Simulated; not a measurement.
**BH₃Br (doublet): B3LYP, wB97X-V, wB97M-V over a scan of the distance Br1–H2 along a hydrogen transfer, cc-pVDZ**

Aim: run BH₃Br (doublet) with these functionals over a scan of the distance Br1–H2 along a hydrogen transfer, and hold them against the top wave-function level at the same points.

Program: an electronic-structure code, Gaussian basis. Level of theory: cc-pVDZ, all electrons in the functionals. These are calculated values, not measurements.

The runs, in order: B3LYP, wB97X-V, wB97M-V, at 1.321 Å; 1.421 Å; 1.469 Å; 1.518 Å; 1.566 Å; 1.615 Å; 1.663 Å; 1.712 Å; 1.760 Å.

16 further runs of the same task are left out: 9 for a known fault of the program, 1 for a mislabelled method, 6 that didn't finish.

## 1. The system

The geometry derives from fragments relaxed apart (PBE0/def2-TZVP) and kept rigid, so it is no stationary point. A hydrogen atom is moved between rigid fragments. No spin-orbit coupling is included. The filled d shell of Br may be among the frozen orbitals whatever the setting's name suggests; the logs give the count.

5 atoms, charge 0, spin multiplicity 2.

Atoms are counted from 1 here; the program's logs count them from 0.

Bond lengths: Br1–H2 1.421 Å, B3–H4 1.191 Å, B3–H5 1.191 Å. Angles: H4–B3–H5 129.4°.

No dispersion term is added; wB97X-V, wB97M-V hold VV10 nonlocal correlation. B3LYP takes the VWN-RPA correlation.

The geometry shown and the zero of energy belong to the point 1.421 Å. The yardstick, UCCSDT(Q), and other wave-function levels (R restricted, U unrestricted, valence and pair active spaces) come from earlier runs.

## 2. B3LYP, 1.321 Å

Input file in.yaml:

```yaml
crystal:
  periodic: [false, false, false]
  atoms:
    - {symbol: Br, position_ang: [-0.426083, 0.000000, 0.000000]}
    - {symbol: H, position_ang: [0.894917, 0.000000, 0.000000]}
    - {symbol: B, position_ang: [2.503917, 0.000000, 0.000000]}
    - {symbol: H, position_ang: [3.012991, 0.000000, 1.077008]}
    - {symbol: H, position_ang: [3.012991, 0.000000, -1.077008]}
basis:
  gaussian: {orbitals: cc-pVDZ}
magnetization: {spin_polarized: true, initial_magnetization: 1}
hamiltonian: {xc: {name: B3LYP}}
```

The run is started by

```sh
$ dft run in.yaml --threads 1 --pin off --events-out ev --progress --plain --max-ram 2393MiB
```

Output, cut to the lines that bear on the results:

```text
Functional definition: B3LYP
  name "B3LYP"
  cite "Stephens, Devlin, Chabalowski & Frisch, J. Phys. Chem. 98, 11623 (1994) doi:10.1021/j100096a001"
  cite "Becke, Phys. Rev. A 38, 3098 (1988) doi:10.1103/PhysRevA.38.3098"
  cite "Lee, Yang & Parr, Phys. Rev. B 37, 785 (1988) doi:10.1103/PhysRevB.37.785"
  cite "Vosko, Wilk & Nusair, Can. J. Phys. 58, 1200 (1980) doi:10.1139/p80-159"
[...]
577 factors; integrals over basis functions are off by at most 1.3e-3 eV
[...]
mean field -70768.15324293 eV, -2600.6816633006 hartree, gradient 5.7e-5 eV, S^2 0.752801; 1 other end points of the search recorded, 0 dependent functions left out
reference -70768.15344008 eV, -2600.6816705458 hartree; 22, 21 occupied and 34, 35 virtual orbitals, 577 factors
Total energy: -70768.15344008 eV, -2600.6816705458 hartree
```

Run time: 1.2 s. Hardware: 1 thread of Intel Xeon 6975P-C, shared host.

From the report: ⟨S²⟩ of the determinant 0.753 (pure doublet: 0.75).

## 3. B3LYP, 1.421 Å

Input file in.yaml:

```yaml
crystal:
  periodic: [false, false, false]
  atoms:
    - {symbol: Br, position_ang: [-0.427154, 0.000000, 0.000000]}
    - {symbol: H, position_ang: [0.993446, 0.000000, 0.000000]}
    - {symbol: B, position_ang: [2.502846, 0.000000, 0.000000]}
    - {symbol: H, position_ang: [3.011920, 0.000000, 1.077008]}
    - {symbol: H, position_ang: [3.011920, 0.000000, -1.077008]}
basis:
  gaussian: {orbitals: cc-pVDZ}
magnetization: {spin_polarized: true, initial_magnetization: 1}
hamiltonian: {xc: {name: B3LYP}}
```

The command is unchanged.

Output, cut to the lines that bear on the results:

```text
Functional definition: B3LYP
  name "B3LYP"
  cite "Stephens, Devlin, Chabalowski & Frisch, J. Phys. Chem. 98, 11623 (1994) doi:10.1021/j100096a001"
  cite "Becke, Phys. Rev. A 38, 3098 (1988) doi:10.1103/PhysRevA.38.3098"
  cite "Lee, Yang & Parr, Phys. Rev. B 37, 785 (1988) doi:10.1103/PhysRevB.37.785"
  cite "Vosko, Wilk & Nusair, Can. J. Phys. 58, 1200 (1980) doi:10.1139/p80-159"
[...]
578 factors; integrals over basis functions are off by at most 1.1e-3 eV
[...]
mean field -70768.60183154 eV, -2600.6981486279 hartree, gradient 7.0e-5 eV, S^2 0.753434; 1 other end points of the search recorded, 0 dependent functions left out
reference -70768.60202794 eV, -2600.6981558455 hartree; 22, 21 occupied and 34, 35 virtual orbitals, 578 factors
Total energy: -70768.60202794 eV, -2600.6981558455 hartree
```

Wall time 1.3 s (1 thread of Intel Xeon 6975P-C, shared host).

From the report: ⟨S²⟩ of the determinant 0.753 (pure doublet: 0.75).

## 4. B3LYP, 1.469 Å

Input file in.yaml:

```yaml
crystal:
  periodic: [false, false, false]
  atoms:
    - {symbol: Br, position_ang: [-0.427674, 0.000000, 0.000000]}
    - {symbol: H, position_ang: [1.041326, 0.000000, 0.000000]}
    - {symbol: B, position_ang: [2.502326, 0.000000, 0.000000]}
    - {symbol: H, position_ang: [3.011399, 0.000000, 1.077008]}
    - {symbol: H, position_ang: [3.011399, 0.000000, -1.077008]}
basis:
  gaussian: {orbitals: cc-pVDZ}
magnetization: {spin_polarized: true, initial_magnetization: 1}
hamiltonian: {xc: {name: B3LYP}}
```

Same command.

Output, cut to the lines that bear on the results:

```text
Functional definition: B3LYP
  name "B3LYP"
  cite "Stephens, Devlin, Chabalowski & Frisch, J. Phys. Chem. 98, 11623 (1994) doi:10.1021/j100096a001"
  cite "Becke, Phys. Rev. A 38, 3098 (1988) doi:10.1103/PhysRevA.38.3098"
  cite "Lee, Yang & Parr, Phys. Rev. B 37, 785 (1988) doi:10.1103/PhysRevB.37.785"
  cite "Vosko, Wilk & Nusair, Can. J. Phys. 58, 1200 (1980) doi:10.1139/p80-159"
[...]
576 factors; integrals over basis functions are off by at most 1.3e-3 eV
[...]
mean field -70768.75413502 eV, -2600.7037456776 hartree, gradient 7.7e-5 eV, S^2 0.753623; 1 other end points of the search recorded, 0 dependent functions left out
reference -70768.75433120 eV, -2600.7037528871 hartree; 22, 21 occupied and 34, 35 virtual orbitals, 576 factors
Total energy: -70768.75433120 eV, -2600.7037528871 hartree
```

It took 1.7 s on 1 thread of Intel Xeon 6975P-C, shared host.

From the report: ⟨S²⟩ of the determinant 0.754 (pure doublet: 0.75).

From 1.421 Å: -14.7 kJ/mol.

## 5. B3LYP, 1.518 Å

Input file in.yaml:

```yaml
crystal:
  periodic: [false, false, false]
  atoms:
    - {symbol: Br, position_ang: [-0.428201, 0.000000, 0.000000]}
    - {symbol: H, position_ang: [1.089799, 0.000000, 0.000000]}
    - {symbol: B, position_ang: [2.501799, 0.000000, 0.000000]}
    - {symbol: H, position_ang: [3.010872, 0.000000, 1.077008]}
    - {symbol: H, position_ang: [3.010872, 0.000000, -1.077008]}
basis:
  gaussian: {orbitals: cc-pVDZ}
magnetization: {spin_polarized: true, initial_magnetization: 1}
hamiltonian: {xc: {name: B3LYP}}
```

Same command.

Output, cut to the lines that bear on the results:

```text
Functional definition: B3LYP
  name "B3LYP"
  cite "Stephens, Devlin, Chabalowski & Frisch, J. Phys. Chem. 98, 11623 (1994) doi:10.1021/j100096a001"
  cite "Becke, Phys. Rev. A 38, 3098 (1988) doi:10.1103/PhysRevA.38.3098"
  cite "Lee, Yang & Parr, Phys. Rev. B 37, 785 (1988) doi:10.1103/PhysRevB.37.785"
  cite "Vosko, Wilk & Nusair, Can. J. Phys. 58, 1200 (1980) doi:10.1139/p80-159"
[...]
576 factors; integrals over basis functions are off by at most 1.2e-3 eV
[...]
mean field -70768.88066001 eV, -2600.7083953852 hartree, gradient 8.2e-5 eV, S^2 0.753672; 1 other end points of the search recorded, 0 dependent functions left out
reference -70768.88085607 eV, -2600.7084025902 hartree; 22, 21 occupied and 34, 35 virtual orbitals, 576 factors
Total energy: -70768.88085607 eV, -2600.7084025902 hartree
```

Run time: 1.4 s. Hardware: 1 thread of Intel Xeon 6975P-C, shared host.

From the report: ⟨S²⟩ of the determinant 0.754 (pure doublet: 0.75).

From 1.421 Å: -26.9 kJ/mol.

## 6. B3LYP, 1.566 Å

Input file in.yaml:

```yaml
crystal:
  periodic: [false, false, false]
  atoms:
    - {symbol: Br, position_ang: [-0.428717, 0.000000, 0.000000]}
    - {symbol: H, position_ang: [1.137283, 0.000000, 0.000000]}
    - {symbol: B, position_ang: [2.501283, 0.000000, 0.000000]}
    - {symbol: H, position_ang: [3.010356, 0.000000, 1.077008]}
    - {symbol: H, position_ang: [3.010356, 0.000000, -1.077008]}
basis:
  gaussian: {orbitals: cc-pVDZ}
magnetization: {spin_polarized: true, initial_magnetization: 1}
hamiltonian: {xc: {name: B3LYP}}
```

Same command.

Output, cut to the lines that bear on the results:

```text
Functional definition: B3LYP
  name "B3LYP"
  cite "Stephens, Devlin, Chabalowski & Frisch, J. Phys. Chem. 98, 11623 (1994) doi:10.1021/j100096a001"
  cite "Becke, Phys. Rev. A 38, 3098 (1988) doi:10.1103/PhysRevA.38.3098"
  cite "Lee, Yang & Parr, Phys. Rev. B 37, 785 (1988) doi:10.1103/PhysRevB.37.785"
  cite "Vosko, Wilk & Nusair, Can. J. Phys. 58, 1200 (1980) doi:10.1139/p80-159"
[...]
576 factors; integrals over basis functions are off by at most 1.3e-3 eV
[...]
mean field -70768.98233278 eV, -2600.7121317906 hartree, gradient 8.4e-5 eV, S^2 0.753573; 0 other end points of the search recorded, 0 dependent functions left out
reference -70768.98252881 eV, -2600.7121389947 hartree; 22, 21 occupied and 34, 35 virtual orbitals, 576 factors
Total energy: -70768.98252881 eV, -2600.7121389947 hartree
```

It took 1.4 s on 1 thread of Intel Xeon 6975P-C, shared host.

From the report: ⟨S²⟩ of the determinant 0.754 (pure doublet: 0.75).

From 1.421 Å: -36.7 kJ/mol.

## 7. B3LYP, 1.615 Å

Input file in.yaml:

```yaml
crystal:
  periodic: [false, false, false]
  atoms:
    - {symbol: Br, position_ang: [-0.429244, 0.000000, 0.000000]}
    - {symbol: H, position_ang: [1.185756, 0.000000, 0.000000]}
    - {symbol: B, position_ang: [2.500756, 0.000000, 0.000000]}
    - {symbol: H, position_ang: [3.009829, 0.000000, 1.077008]}
    - {symbol: H, position_ang: [3.009829, 0.000000, -1.077008]}
basis:
  gaussian: {orbitals: cc-pVDZ}
magnetization: {spin_polarized: true, initial_magnetization: 1}
hamiltonian: {xc: {name: B3LYP}}
```

Same command.

Output, cut to the lines that bear on the results:

```text
Functional definition: B3LYP
  name "B3LYP"
  cite "Stephens, Devlin, Chabalowski & Frisch, J. Phys. Chem. 98, 11623 (1994) doi:10.1021/j100096a001"
  cite "Becke, Phys. Rev. A 38, 3098 (1988) doi:10.1103/PhysRevA.38.3098"
  cite "Lee, Yang & Parr, Phys. Rev. B 37, 785 (1988) doi:10.1103/PhysRevB.37.785"
  cite "Vosko, Wilk & Nusair, Can. J. Phys. 58, 1200 (1980) doi:10.1139/p80-159"
[...]
576 factors; integrals over basis functions are off by at most 1.5e-3 eV
[...]
mean field -70769.06322857 eV, -2600.7151046559 hartree, gradient 8.4e-5 eV, S^2 0.753354; 0 other end points of the search recorded, 0 dependent functions left out
reference -70769.06342467 eV, -2600.7151118626 hartree; 22, 21 occupied and 34, 35 virtual orbitals, 576 factors
Total energy: -70769.06342467 eV, -2600.7151118626 hartree
```

Wall time 1.3 s (1 thread of Intel Xeon 6975P-C, shared host).

From the report: ⟨S²⟩ of the determinant 0.753 (pure doublet: 0.75).

From 1.421 Å: -44.5 kJ/mol.

## 8. B3LYP, 1.663 Å

Input file in.yaml:

```yaml
crystal:
  periodic: [false, false, false]
  atoms:
    - {symbol: Br, position_ang: [-0.429760, 0.000000, 0.000000]}
    - {symbol: H, position_ang: [1.233240, 0.000000, 0.000000]}
    - {symbol: B, position_ang: [2.500240, 0.000000, 0.000000]}
    - {symbol: H, position_ang: [3.009313, 0.000000, 1.077008]}
    - {symbol: H, position_ang: [3.009313, 0.000000, -1.077008]}
basis:
  gaussian: {orbitals: cc-pVDZ}
magnetization: {spin_polarized: true, initial_magnetization: 1}
hamiltonian: {xc: {name: B3LYP}}
```

Same command.

Output, cut to the lines that bear on the results:

```text
Functional definition: B3LYP
  name "B3LYP"
  cite "Stephens, Devlin, Chabalowski & Frisch, J. Phys. Chem. 98, 11623 (1994) doi:10.1021/j100096a001"
  cite "Becke, Phys. Rev. A 38, 3098 (1988) doi:10.1103/PhysRevA.38.3098"
  cite "Lee, Yang & Parr, Phys. Rev. B 37, 785 (1988) doi:10.1103/PhysRevB.37.785"
  cite "Vosko, Wilk & Nusair, Can. J. Phys. 58, 1200 (1980) doi:10.1139/p80-159"
[...]
576 factors; integrals over basis functions are off by at most 1.6e-3 eV
[...]
mean field -70769.11565659 eV, -2600.7170313504 hartree, gradient 8.2e-5 eV, S^2 0.753075; 0 other end points of the search recorded, 0 dependent functions left out
reference -70769.11585286 eV, -2600.7170385631 hartree; 22, 21 occupied and 34, 35 virtual orbitals, 576 factors
Total energy: -70769.11585286 eV, -2600.7170385631 hartree
```

Run time: 1.5 s. Hardware: 1 thread of Intel Xeon 6975P-C, shared host.

From the report: ⟨S²⟩ of the determinant 0.753 (pure doublet: 0.75).

From 1.421 Å: -49.6 kJ/mol.

## 9. B3LYP, 1.712 Å

Input file in.yaml:

```yaml
crystal:
  periodic: [false, false, false]
  atoms:
    - {symbol: Br, position_ang: [-0.430287, 0.000000, 0.000000]}
    - {symbol: H, position_ang: [1.281713, 0.000000, 0.000000]}
    - {symbol: B, position_ang: [2.499713, 0.000000, 0.000000]}
    - {symbol: H, position_ang: [3.008786, 0.000000, 1.077008]}
    - {symbol: H, position_ang: [3.008786, 0.000000, -1.077008]}
basis:
  gaussian: {orbitals: cc-pVDZ}
magnetization: {spin_polarized: true, initial_magnetization: 1}
hamiltonian: {xc: {name: B3LYP}}
```

Same command.

Output, cut to the lines that bear on the results:

```text
Functional definition: B3LYP
  name "B3LYP"
  cite "Stephens, Devlin, Chabalowski & Frisch, J. Phys. Chem. 98, 11623 (1994) doi:10.1021/j100096a001"
  cite "Becke, Phys. Rev. A 38, 3098 (1988) doi:10.1103/PhysRevA.38.3098"
  cite "Lee, Yang & Parr, Phys. Rev. B 37, 785 (1988) doi:10.1103/PhysRevB.37.785"
  cite "Vosko, Wilk & Nusair, Can. J. Phys. 58, 1200 (1980) doi:10.1139/p80-159"
[...]
576 factors; integrals over basis functions are off by at most 1.6e-3 eV
[...]
mean field -70769.13354525 eV, -2600.7176887464 hartree, gradient 7.9e-5 eV, S^2 0.752776; 0 other end points of the search recorded, 0 dependent functions left out
reference -70769.13374179 eV, -2600.7176959690 hartree; 22, 21 occupied and 34, 35 virtual orbitals, 576 factors
Total energy: -70769.13374179 eV, -2600.7176959690 hartree
```

Run time: 1.2 s. Hardware: 1 thread of Intel Xeon 6975P-C, shared host.

From the report: ⟨S²⟩ of the determinant 0.753 (pure doublet: 0.75).

From 1.421 Å: -51.3 kJ/mol.

## 10. B3LYP, 1.760 Å

Input file in.yaml:

```yaml
crystal:
  periodic: [false, false, false]
  atoms:
    - {symbol: Br, position_ang: [-0.430803, 0.000000, 0.000000]}
    - {symbol: H, position_ang: [1.329197, 0.000000, 0.000000]}
    - {symbol: B, position_ang: [2.499197, 0.000000, 0.000000]}
    - {symbol: H, position_ang: [3.008270, 0.000000, 1.077008]}
    - {symbol: H, position_ang: [3.008270, 0.000000, -1.077008]}
basis:
  gaussian: {orbitals: cc-pVDZ}
magnetization: {spin_polarized: true, initial_magnetization: 1}
hamiltonian: {xc: {name: B3LYP}}
```

Launched as before.

Output, cut to the lines that bear on the results:

```text
Functional definition: B3LYP
  name "B3LYP"
  cite "Stephens, Devlin, Chabalowski & Frisch, J. Phys. Chem. 98, 11623 (1994) doi:10.1021/j100096a001"
  cite "Becke, Phys. Rev. A 38, 3098 (1988) doi:10.1103/PhysRevA.38.3098"
  cite "Lee, Yang & Parr, Phys. Rev. B 37, 785 (1988) doi:10.1103/PhysRevB.37.785"
  cite "Vosko, Wilk & Nusair, Can. J. Phys. 58, 1200 (1980) doi:10.1139/p80-159"
[...]
576 factors; integrals over basis functions are off by at most 1.6e-3 eV
[...]
mean field -70769.10486683 eV, -2600.7166348337 hartree, gradient 7.7e-5 eV, S^2 0.752505; 1 other end points of the search recorded, 0 dependent functions left out
reference -70769.10506371 eV, -2600.7166420691 hartree; 22, 21 occupied and 34, 35 virtual orbitals, 576 factors
Total energy: -70769.10506371 eV, -2600.7166420691 hartree
```

It took 1.3 s on 1 thread of Intel Xeon 6975P-C, shared host.

From the report: ⟨S²⟩ of the determinant 0.753 (pure doublet: 0.75).

From 1.421 Å: -48.5 kJ/mol.

## 11. wB97X-V, 1.321 Å

Input file in.yaml:

```yaml
crystal:
  periodic: [false, false, false]
  atoms:
    - {symbol: Br, position_ang: [-0.426083, 0.000000, 0.000000]}
    - {symbol: H, position_ang: [0.894917, 0.000000, 0.000000]}
    - {symbol: B, position_ang: [2.503917, 0.000000, 0.000000]}
    - {symbol: H, position_ang: [3.012991, 0.000000, 1.077008]}
    - {symbol: H, position_ang: [3.012991, 0.000000, -1.077008]}
basis:
  gaussian: {orbitals: cc-pVDZ}
magnetization: {spin_polarized: true, initial_magnetization: 1}
hamiltonian: {xc: {name: wB97X-V}}
```

Same command.

Output, cut to the lines that bear on the results:

```text
Functional definition: wB97X-V
  name "wB97X-V"
  cite "Mardirossian & Head-Gordon, Phys. Chem. Chem. Phys. 16, 9904 (2014) doi:10.1039/C3CP54374A"
  cite "Becke, J. Chem. Phys. 107, 8554 (1997) doi:10.1063/1.475007"
  cite "Vydrov & Van Voorhis, J. Chem. Phys. 133, 244103 (2010) doi:10.1063/1.3521275"
[...]
      + integral(e_c_pw_opposite_spin*poly(b97_u_opposite, cos0, cos1)) + vv10(b, c)
577 factors; integrals over basis functions are off by at most 1.3e-3 eV
156 factors; integrals over basis functions are off by at most 1.2e-5 eV
[...]
mean field -70760.44089597 eV, -2600.3982397773 hartree, gradient 6.4e-5 eV, S^2 0.753925; 1 other end points of the search recorded, 0 dependent functions left out
reference -70760.44089493 eV, -2600.3982397390 hartree; 22, 21 occupied and 34, 35 virtual orbitals, 577 factors
Total energy: -70760.44089493 eV, -2600.3982397390 hartree
```

Wall time 3.7 s (1 thread of Intel Xeon 6975P-C, shared host).

From the report: ⟨S²⟩ of the determinant 0.754 (pure doublet: 0.75).

## 12. wB97X-V, 1.421 Å

Input file in.yaml:

```yaml
crystal:
  periodic: [false, false, false]
  atoms:
    - {symbol: Br, position_ang: [-0.427154, 0.000000, 0.000000]}
    - {symbol: H, position_ang: [0.993446, 0.000000, 0.000000]}
    - {symbol: B, position_ang: [2.502846, 0.000000, 0.000000]}
    - {symbol: H, position_ang: [3.011920, 0.000000, 1.077008]}
    - {symbol: H, position_ang: [3.011920, 0.000000, -1.077008]}
basis:
  gaussian: {orbitals: cc-pVDZ}
magnetization: {spin_polarized: true, initial_magnetization: 1}
hamiltonian: {xc: {name: wB97X-V}}
```

Launched as before.

Output, cut to the lines that bear on the results:

```text
Functional definition: wB97X-V
  name "wB97X-V"
  cite "Mardirossian & Head-Gordon, Phys. Chem. Chem. Phys. 16, 9904 (2014) doi:10.1039/C3CP54374A"
  cite "Becke, J. Chem. Phys. 107, 8554 (1997) doi:10.1063/1.475007"
  cite "Vydrov & Van Voorhis, J. Chem. Phys. 133, 244103 (2010) doi:10.1063/1.3521275"
[...]
      + integral(e_c_pw_opposite_spin*poly(b97_u_opposite, cos0, cos1)) + vv10(b, c)
578 factors; integrals over basis functions are off by at most 1.1e-3 eV
156 factors; integrals over basis functions are off by at most 1.3e-5 eV
[...]
mean field -70760.86932307 eV, -2600.4139841831 hartree, gradient 6.1e-5 eV, S^2 0.755575; 1 other end points of the search recorded, 0 dependent functions left out
reference -70760.86932197 eV, -2600.4139841426 hartree; 22, 21 occupied and 34, 35 virtual orbitals, 578 factors
Total energy: -70760.86932197 eV, -2600.4139841426 hartree
```

Run time: 3.5 s. Hardware: 1 thread of Intel Xeon 6975P-C, shared host.

From the report: ⟨S²⟩ of the determinant 0.756 (pure doublet: 0.75).

## 13. wB97X-V, 1.469 Å

Input file in.yaml:

```yaml
crystal:
  periodic: [false, false, false]
  atoms:
    - {symbol: Br, position_ang: [-0.427674, 0.000000, 0.000000]}
    - {symbol: H, position_ang: [1.041326, 0.000000, 0.000000]}
    - {symbol: B, position_ang: [2.502326, 0.000000, 0.000000]}
    - {symbol: H, position_ang: [3.011399, 0.000000, 1.077008]}
    - {symbol: H, position_ang: [3.011399, 0.000000, -1.077008]}
basis:
  gaussian: {orbitals: cc-pVDZ}
magnetization: {spin_polarized: true, initial_magnetization: 1}
hamiltonian: {xc: {name: wB97X-V}}
```

Launched as before.

Output, cut to the lines that bear on the results:

```text
Functional definition: wB97X-V
  name "wB97X-V"
  cite "Mardirossian & Head-Gordon, Phys. Chem. Chem. Phys. 16, 9904 (2014) doi:10.1039/C3CP54374A"
  cite "Becke, J. Chem. Phys. 107, 8554 (1997) doi:10.1063/1.475007"
  cite "Vydrov & Van Voorhis, J. Chem. Phys. 133, 244103 (2010) doi:10.1063/1.3521275"
[...]
      + integral(e_c_pw_opposite_spin*poly(b97_u_opposite, cos0, cos1)) + vv10(b, c)
576 factors; integrals over basis functions are off by at most 1.3e-3 eV
156 factors; integrals over basis functions are off by at most 1.2e-5 eV
[...]
mean field -70761.01418696 eV, -2600.4193078328 hartree, gradient 3.8e-5 eV, S^2 0.756186; 0 other end points of the search recorded, 0 dependent functions left out
reference -70761.01418583 eV, -2600.4193077912 hartree; 22, 21 occupied and 34, 35 virtual orbitals, 576 factors
Total energy: -70761.01418583 eV, -2600.4193077912 hartree
```

Wall time 3.7 s (1 thread of Intel Xeon 6975P-C, shared host).

From the report: ⟨S²⟩ of the determinant 0.756 (pure doublet: 0.75).

From 1.421 Å: -14.0 kJ/mol.

## 14. wB97X-V, 1.518 Å

Input file in.yaml:

```yaml
crystal:
  periodic: [false, false, false]
  atoms:
    - {symbol: Br, position_ang: [-0.428201, 0.000000, 0.000000]}
    - {symbol: H, position_ang: [1.089799, 0.000000, 0.000000]}
    - {symbol: B, position_ang: [2.501799, 0.000000, 0.000000]}
    - {symbol: H, position_ang: [3.010872, 0.000000, 1.077008]}
    - {symbol: H, position_ang: [3.010872, 0.000000, -1.077008]}
basis:
  gaussian: {orbitals: cc-pVDZ}
magnetization: {spin_polarized: true, initial_magnetization: 1}
hamiltonian: {xc: {name: wB97X-V}}
```

The command is unchanged.

Output, cut to the lines that bear on the results:

```text
Functional definition: wB97X-V
  name "wB97X-V"
  cite "Mardirossian & Head-Gordon, Phys. Chem. Chem. Phys. 16, 9904 (2014) doi:10.1039/C3CP54374A"
  cite "Becke, J. Chem. Phys. 107, 8554 (1997) doi:10.1063/1.475007"
  cite "Vydrov & Van Voorhis, J. Chem. Phys. 133, 244103 (2010) doi:10.1063/1.3521275"
[...]
      + integral(e_c_pw_opposite_spin*poly(b97_u_opposite, cos0, cos1)) + vv10(b, c)
576 factors; integrals over basis functions are off by at most 1.2e-3 eV
156 factors; integrals over basis functions are off by at most 1.1e-5 eV
[...]
mean field -70761.13534672 eV, -2600.4237603717 hartree, gradient 9.7e-6 eV, S^2 0.756493; 0 other end points of the search recorded, 0 dependent functions left out
reference -70761.13534556 eV, -2600.4237603290 hartree; 22, 21 occupied and 34, 35 virtual orbitals, 576 factors
Total energy: -70761.13534556 eV, -2600.4237603290 hartree
```

Run time: 4 s. Hardware: 1 thread of Intel Xeon 6975P-C, shared host.

From the report: ⟨S²⟩ of the determinant 0.756 (pure doublet: 0.75).

From 1.421 Å: -25.7 kJ/mol.

[end of part 1 of 3]
